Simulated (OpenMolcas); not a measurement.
# Co³⁺ among point charges: CASSCF levels and susceptibility

Aim: the splitting of the states of Co³⁺ in the field of 6 point charges, its lowest levels with spin-orbit coupling and its magnetic susceptibility.

Program: OpenMolcas 26.06. Level of theory: state-averaged CASSCF, spin-orbit coupling by RASSI with atomic mean-field integrals. These are calculated values, not measurements, unless marked.

1 further run of the same task is left out (it didn't finish).

**1. The system**

```
Species                           : Co³⁺ (cobalt, Z = 27, 24 electrons)
Basis                             : ANO-RCC-VTZP [6s5p3d2f1g], 59 functions
Scalar Hamiltonian                : DKH2, point nucleus
Inactive shells                   : 1s 2s 2p 3s 3p
Active space                      : 6 electrons in 5 orbitals (3d)
Some configurations of this space : 3d⁶
Orbitals                          : optimised for each spin and parity, averaged over all roots
```

The outer shells:

3d6
```
3d [↑↓][↑ ][↑ ][↑ ][↑ ]
```

The ion sits among 6 point charges of -2.2 e arranged as an octahedron (Oh), 1.97 Å from the ion. The active orbitals were held to one l.

The work runs as a chain of OpenMolcas steps in one folder; each step below is one input file. Labels, J, g values, rates, χT and fits are worked out afterwards by a script from the matrices that RASSI stores. The input lists half of the charges; inversion (Group=XYZ) makes the rest.

**2. One- and two-electron integrals**

a.inp reads:

```
&GATEWAY
Coord
1

Co 0.0 0.0 0.0
Basis=ANO-RCC-VTZP
Group=XYZ
NoMove
AngMom=0.0 0.0 0.0
AMFI
XField
3 Angstrom 0
1.970000 0.000000 0.000000 -2.200000
0.000000 1.970000 0.000000 -2.200000
0.000000 0.000000 1.970000 -2.200000
&SEWARD
```

The run is started by

```console
OMP_NUM_THREADS=1 MOLCAS_MEM=1689 MOLCAS_PROJECT=a pymolcas a.inp > a.log
```

Output:

```text
Basis set label: CO.ANO-RCC...6S5P3D2F1G.

      Electronic valence basis set:
      ------------------
      Associated Effective Charge  27.000000 au
      Associated Actual Charge     27.000000 au
      Nuclear Model: Point charge

      Shell  nPrim  nBasis  Cartesian Spherical Contaminant
         s      21       6        X
         p      15       5        X
         d      10       3                 X
         f       6       2                 X
         g       4       1                 X
                  Relativistic Douglas-Kroll-Hess integrals:
                    - DKH order of Hamiltonian: 2
                    - DKH order of Properties : 0
                  Atomic mean-field integrals
```

**3. CASSCF: quintets of even parity, 5 roots**

a.inp reads:

```
&RASSCF
FileOrb=start.orb
Symmetry=1
Spin=5
nActEl=6 0 0
Inactive=3 6
Ras2=5 0
CIRoot=5 5 1
SDav=5
CIMx=300
Iter=120 100
PrWF=0.3
OrbListing=Nothing
MaxOrb=0
SupSym
1
15 4 5 6 7 8 12 13 14 15 16 17 18 19 20 21
0
>>> COPY $Project.JobIph JOB001
```

The run is started by

```console
OMP_NUM_THREADS=1 MOLCAS_MEM=1689 MOLCAS_PROJECT=a pymolcas a.inp > a.log
```

start.orb holds the contracted functions of the basis, ordered by shell, or the orbitals of the step before.

Output (excerpt; [...] marks lines left out):

```text
[...]
      Number of active orbitals                  5
[...]
      Spin quantum number                      2.0
[...]
      Active orbitals                            5   0
[...]
      Number of CSFs                             5
      Number of root(s) required                 5
[...]
      Convergence after  9 iterations
[...]
      Natural orbitals and occupation numbers for root  1
      sym 1:   1.000000   1.000000   1.000000   2.000000   1.000000
      Natural orbitals and occupation numbers for root  2
      sym 1:   1.000000   2.000000   1.000000   1.000000   1.000000
      Natural orbitals and occupation numbers for root  3
      sym 1:   2.000000   1.000000   1.000000   1.000000   1.000000
::    RASSCF root number  1 Total energy:  -1400.49521761
::    RASSCF root number  2 Total energy:  -1400.49521761
::    RASSCF root number  3 Total energy:  -1400.49521761
::    RASSCF root number  4 Total energy:  -1400.47506825
::    RASSCF root number  5 Total energy:  -1400.47506825
```

**4. CASSCF: triplets of even parity, 45 roots**

a.inp reads:

```
&RASSCF
FileOrb=start.orb
Symmetry=1
Spin=3
nActEl=6 0 0
Inactive=3 6
Ras2=5 0
CIRoot=45 45 1
SDav=45
CIMx=300
Iter=120 100
PrWF=0.3
OrbListing=Nothing
MaxOrb=0
SupSym
1
15 4 5 6 7 8 12 13 14 15 16 17 18 19 20 21
0
>>> COPY $Project.JobIph JOB002
```

The run is started by

```console
OMP_NUM_THREADS=1 MOLCAS_MEM=1689 MOLCAS_PROJECT=a pymolcas a.inp > a.log
```

Output (excerpt; [...] marks lines left out):

```text
[...]
      Number of active orbitals                  5
[...]
      Spin quantum number                      1.0
[...]
      Active orbitals                            5   0
[...]
      Number of CSFs                            45
      Number of root(s) required                45
[...]
      Convergence after  7 iterations
[...]
      Natural orbitals and occupation numbers for root  1
      sym 1:   0.284524   1.801912   1.755031   1.169446   0.989087
      Natural orbitals and occupation numbers for root  2
      sym 1:   1.723496   1.201814   0.947746   1.802972   0.323973
      Natural orbitals and occupation numbers for root  3
      sym 1:   0.909058   0.361002   1.232694   1.803795   1.693450
::    RASSCF root number  1 Total energy:  -1400.38615620
::    RASSCF root number  2 Total energy:  -1400.38615620
::    RASSCF root number  3 Total energy:  -1400.38615620
[...]
::    RASSCF root number 27 Total energy:  -1400.33024731
::    RASSCF root number 28 Total energy:  -1400.32746900
::    RASSCF root number 29 Total energy:  -1400.32746900
::    RASSCF root number 30 Total energy:  -1400.32746900
```

**5. Reference wave functions, singlets of even parity, 50 roots**

a.inp reads:

```
&RASSCF
FileOrb=start.orb
Symmetry=1
Spin=1
nActEl=6 0 0
Inactive=3 6
Ras2=5 0
CIRoot=50 50 1
SDav=50
CIMx=300
Iter=120 100
PrWF=0.3
OrbListing=Nothing
MaxOrb=0
SupSym
1
15 4 5 6 7 8 12 13 14 15 16 17 18 19 20 21
0
>>> COPY $Project.JobIph JOB003
```

Output (excerpt; [...] marks lines left out):

```text
[...]
      Number of active orbitals                  5
[...]
      Spin quantum number                      0.0
[...]
      Active orbitals                            5   0
[...]
      Number of CSFs                            50
      Number of root(s) required                50
[...]
      Convergence after  7 iterations
[...]
      Natural orbitals and occupation numbers for root  1
      sym 1:   1.894670   0.157995   0.157995   1.894670   1.894670
      Natural orbitals and occupation numbers for root  2
      sym 1:   1.928765   0.406477   0.734432   1.641961   1.288365
      Natural orbitals and occupation numbers for root  3
      sym 1:   1.928513   0.708531   0.432377   1.614244   1.316334
::    RASSCF root number  1 Total energy:  -1400.34222425
::    RASSCF root number  2 Total energy:  -1400.33153832
::    RASSCF root number  3 Total energy:  -1400.33153832
[...]
::    RASSCF root number 27 Total energy:  -1400.24736121
::    RASSCF root number 28 Total energy:  -1400.24736121
::    RASSCF root number 29 Total energy:  -1400.22481284
::    RASSCF root number 30 Total energy:  -1400.22089692
```

**6. RASSI: spin-orbit coupling between the states**

a.inp reads:

```
&RASSI
NrOfJobIphs=3 5 45 50
1 2 3 4 5
1 2 3 4 5 6 7 8 9 10 11 12 13 14 15 16 17 18 19 20 21 22 23 24 25 26 27
28 29 30 31 32 33 34 35 36 37 38 39 40 41 42 43 44 45
1 2 3 4 5 6 7 8 9 10 11 12 13 14 15 16 17 18 19 20 21 22 23 24 25 26 27
28 29 30 31 32 33 34 35 36 37 38 39 40 41 42 43 44 45 46 47 48 49 50
IphNames
JOB001
JOB002
JOB003
EJob
SpinOrbit
DIPRint=1.0
SOCoupling=1000.0
Subsets=2
Property=9
'ANGMOM' 1 'ANGMOM' 2 'ANGMOM' 3 'MLTPL  1' 1 'MLTPL  1' 2 'MLTPL  1' 3
'AMFI' 1 'AMFI' 2 'AMFI' 3
SOProperty=3
'ANGMOM' 1 'ANGMOM' 2 'ANGMOM' 3
```

Output:

```text
SPIN-FREE ENERGIES:
  (Shifted by EMIN (a.u.) =      -1400.4952176120)

 SF State       Relative EMIN(au)   Rel lowest level(eV)    D:o, cm**(-1)      L_eff

     1             0.0000000000        0.0000000000              0.0000         2.0
     2             0.0000000000        0.0000000000              0.0000         2.0
     3             0.0000000000        0.0000000000              0.0000         2.0
     4             0.0201493603        0.5482920260           4422.2734         2.0
     5             0.0201493603        0.5482920260           4422.2734         2.0
     6             0.1090614146        2.9677122779          23936.2138         4.4
     7             0.1090614146        2.9677122779          23936.2138         4.4
     8             0.1090614146        2.9677122779          23936.2138         4.4
     9             0.1159701313        3.1557080350          25452.5018         4.8
    10             0.1159701313        3.1557080350          25452.5018         4.8
    11             0.1159701313        3.1557080350          25452.5018         4.8
    12             0.1228000497        3.3415595836          26951.4956         4.4
    13             0.1228000497        3.3415595836          26951.4956         4.4
    14             0.1228000497        3.3415595836          26951.4956         4.4
    15             0.1291411436        3.5141095387          28343.2049         4.9
    16             0.1291411436        3.5141095387          28343.2049         4.9
    17             0.1358799563        3.6974819733          29822.2033         2.7
    18             0.1358799563        3.6974819733          29822.2033         2.7
    19             0.1358799563        3.6974819733          29822.2033         2.7
    20             0.1398855102        3.8064786483          30701.3208         3.7
    21             0.1398855102        3.8064786483          30701.3208         3.7
    22             0.1398855102        3.8064786483          30701.3208         3.7
    23             0.1472482242        4.0068283033          32317.2497         3.0
    24             0.1478978703        4.0245060725          32459.8306         3.8
    25             0.1478978703        4.0245060725          32459.8306         3.8
    26             0.1478978703        4.0245060725          32459.8306         3.8
    27             0.1497813451        4.0757580327          32873.2055         3.5
    28             0.1497813451        4.0757580327          32873.2055         3.5
    29             0.1497813451        4.0757580327          32873.2055         3.5
    51             0.1529933651        4.1631615512          33578.1624         5.1
    31             0.1570059003        4.2723481949          34458.8121         4.1
    30             0.1570059003        4.2723481949          34458.8121         4.1
    52             0.1636792897        4.4539403726          35923.4518         5.5
    53             0.1636792897        4.4539403726          35923.4518         5.5
    54             0.1636792897        4.4539403726          35923.4518         5.5
    32             0.1649703057        4.4890707082          36206.7970         4.0
    33             0.1677486148        4.5646723500          36816.5654         3.6
    34             0.1677486148        4.5646723500          36816.5654         3.6
    35             0.1677486148        4.5646723500          36816.5654         3.6
    55             0.1741231996        4.7381336382          38215.6250         5.9
Eigenvalues of complex Hamiltonian:
   -----------------------------------
  (Shifted by EMIN (a.u.) =      -1400.4952176120)

 SO State       Relative EMIN(au)   Rel lowest level(eV)    D:o, cm**(-1)     J-value

     1            -0.0023957553        0.0000000000              0.0000         2.9
     2            -0.0023957553        0.0000000000              0.0000         3.1
     3            -0.0023957553        0.0000000000              0.0000         3.1
     4            -0.0012139282        0.0321591552            259.3811         2.6
     5            -0.0012139282        0.0321591552            259.3811         2.9
     6            -0.0010575026        0.0364157110            293.7125         2.2
     7            -0.0010575026        0.0364157110            293.7125         2.9
     8            -0.0010575026        0.0364157110            293.7125         2.9
     9             0.0004744297        0.0781017139            629.9328         2.3
    10             0.0008998630        0.0896783440            723.3046         2.0
    11             0.0008998630        0.0896783440            723.3046         2.0
    12             0.0008998630        0.0896783440            723.3046         2.2
    13             0.0011729857        0.0971103896            783.2481         1.6
    14             0.0011729857        0.0971103896            783.2481         2.0
    15             0.0011729857        0.0971103896            783.2481         2.0
    16             0.0200131437        0.6097772061           4918.1848         2.4
    17             0.0201230779        0.6127686676           4942.3126         2.3
    18             0.0201230779        0.6127686676           4942.3126         2.3
    19             0.0201230779        0.6127686676           4942.3126         2.2
    20             0.0202303453        0.6156875620           4965.8551         2.1
    21             0.0202303453        0.6156875620           4965.8551         2.3
    22             0.0203604006        0.6192265470           4994.3989         1.5
    23             0.0203604006        0.6192265470           4994.3989         2.3
    24             0.0203604006        0.6192265470           4994.3989         2.3
    25             0.0204876612        0.6226894848           5022.3294         1.9
    26             0.1075430526        2.9915873649          24128.7793         4.8
    27             0.1075430526        2.9915873657          24128.7793         3.1
    28             0.1077612461        2.9975247147          24176.6673         4.4
    29             0.1077612461        2.9975247146          24176.6673         4.4
    30             0.1077612462        2.9975247153          24176.6673         2.9
    31             0.1095764616        3.0469192425          24575.0610         3.3
    32             0.1097753402        3.0523310068          24618.7098         3.6
    33             0.1097753402        3.0523310067          24618.7098         3.6
    34             0.1097753402        3.0523310059          24618.7098         3.5
    35             0.1147517469        3.1877459302          25710.9049         4.6
    36             0.1152763787        3.2020218903          25826.0482         3.8
    37             0.1152763788        3.2020218908          25826.0482         4.5
    38             0.1152763788        3.2020218909          25826.0482         4.5
    39             0.1158406689        3.2173770066          25949.8956         3.2
    40             0.1158406688        3.2173770063          25949.8956         3.7
    41             0.1158406688        3.2173770064          25949.8956         3.7
Weights of the five most important spin-orbit-free states for each spin-orbit state.

 SO State  Total energy (au)           Spin-free states, spin, and weights
 -------------------------------------------------------------------------------------------------------
    1        -0.002396       2 2.0  0.3586    1 2.0  0.3188    3 2.0  0.3172    5 2.0  0.0028    4 2.0  0.0012
    2        -0.002396       3 2.0  0.3432    1 2.0  0.3293    2 2.0  0.3221    4 2.0  0.0027    5 2.0  0.0013
    3        -0.002396       1 2.0  0.3465    3 2.0  0.3343    2 2.0  0.3139    4 2.0  0.0021    5 2.0  0.0019
    4        -0.001214       3 2.0  0.6550    2 2.0  0.1653    1 2.0  0.1642    5 2.0  0.0069    4 2.0  0.0069
    5        -0.001214       1 2.0  0.4922    2 2.0  0.4911    4 2.0  0.0069    5 2.0  0.0069    3 2.0  0.0013
    6        -0.001058       3 2.0  0.7775    2 2.0  0.1062    1 2.0  0.1052    5 2.0  0.0099   22 1.0  0.0002
    7        -0.001058       2 2.0  0.7073    1 2.0  0.1754    3 2.0  0.1062    4 2.0  0.0074    5 2.0  0.0025
    8        -0.001058       1 2.0  0.7083    2 2.0  0.1754    3 2.0  0.1052    4 2.0  0.0074    5 2.0  0.0025
    9         0.000474       1 2.0  0.3222    2 2.0  0.3222    3 2.0  0.3222    4 2.0  0.0155    5 2.0  0.0155
   10         0.000900       3 2.0  0.3930    1 2.0  0.3181    2 2.0  0.2745    4 2.0  0.0096    5 2.0  0.0032
   11         0.000900       3 2.0  0.3929    2 2.0  0.3181    1 2.0  0.2747    4 2.0  0.0096    5 2.0  0.0032
   12         0.000900       2 2.0  0.3930    1 2.0  0.3929    3 2.0  0.1997    5 2.0  0.0128   18 1.0  0.0002
```

These steps: 18 s of run time, 1 thread, shared host.

Spin-free states, with their symmetry labels:

```csv
state,degeneracy,E (cm-1),free-ion L (%)
5T2,3,0,D (100)
5E,2,4422,D (100)
3T1,3,23936,H (75)
3T2,3,25453,H (88)
3T1,3,26951,H (67)
3E,2,28343,H (92)
3T1,3,29822,P (67)
3T2,3,30701,G (49)
3A2,1,32317,F (100)
3T1,3,32460,F (46)
3T2,3,32873,G (48)
1A1,1,33578,I (55)
3E,2,34459,G (90)
1T1,3,35923,I (72)
3A1,1,36207,G (100)
3T1,3,36817,G (65)
1T2,3,38216,I (97)
1E,2,40151,G (61)
1A1,1,40936,G (46)
1A2,1,41356,I (99)
1T2,3,41556,I (86)
1T1,3,42026,G (71)
3T2,3,42661,D (98)
1E,2,43705,I (60)
```

With spin-orbit coupling:

```csv
E (cm-1),Degeneracy,Label,2S+1
0.0,3,T2,5
259.4,2,E,5
293.7,3,T1,5
629.9,1,A1,5
723.3,3,T1,5
783.2,3,T2,5
4918,1,A2,5
4942,3,T2,5
4966,2,E,5
4994,3,T1,5
5022,1,A1,5
24129,2,E,3
24177,3,T2,3
24575,1,A1,3
24619,3,T1,3
25711,1,A2,3
25826,3,T2,3
25950,3,T1,3
26062,2,E,3
27304,3,T1,3
27324,2,E,3
27379,3,T2,3
27405,1,A1,3
28716,3,T1,3
```

The table of states holds 24 of 43 computed; the rest, higher up, is left out.

Powder χT (cm³ K/mol): 3.28 at 2 K, 3.31 at 5 K, 3.35 at 10 K, 3.44 at 20 K, 3.71 at 50 K, 4.08 at 100 K, 4.29 at 150 K, 4.39 at 200 K, 4.41 at 250 K, 4.41 at 300 K.

**7. Summary of results**

| quantity | value |
| --- | --- |
| method | CASSCF |
| spin-free ground state | 5T2, 3-fold in its orbital part |
| first state of the same spin within the active space | 5E at 4420 cm⁻¹ |
| lowest level | 3-fold T2 |
| next level | 259.4 cm⁻¹ |
| χT at 300 K | 4.41 cm³ K/mol |
| effective moment at 300 K | 5.94 μB |

**Reading.** The spin-free ground state (5T2) comes to 100 % from free-ion D terms and keeps the highest spin of the shell. χT at 300 K is 4.41, against 3.01 cm³ K/mol for the spin alone, so orbital moment adds to it. An active space of the d shell alone favours high spin; real ions in strong fields can be low spin. The field of point charges can differ much from that of real complexes. With metal d orbitals alone active, the gaps between spin states are rough; where two lie within a few thousand cm-1, their order is open. This is an electrostatic model: the charges have no orbitals.

Timing: the OpenMolcas run behind this took 18 s of wall time on one thread (processor not recorded).
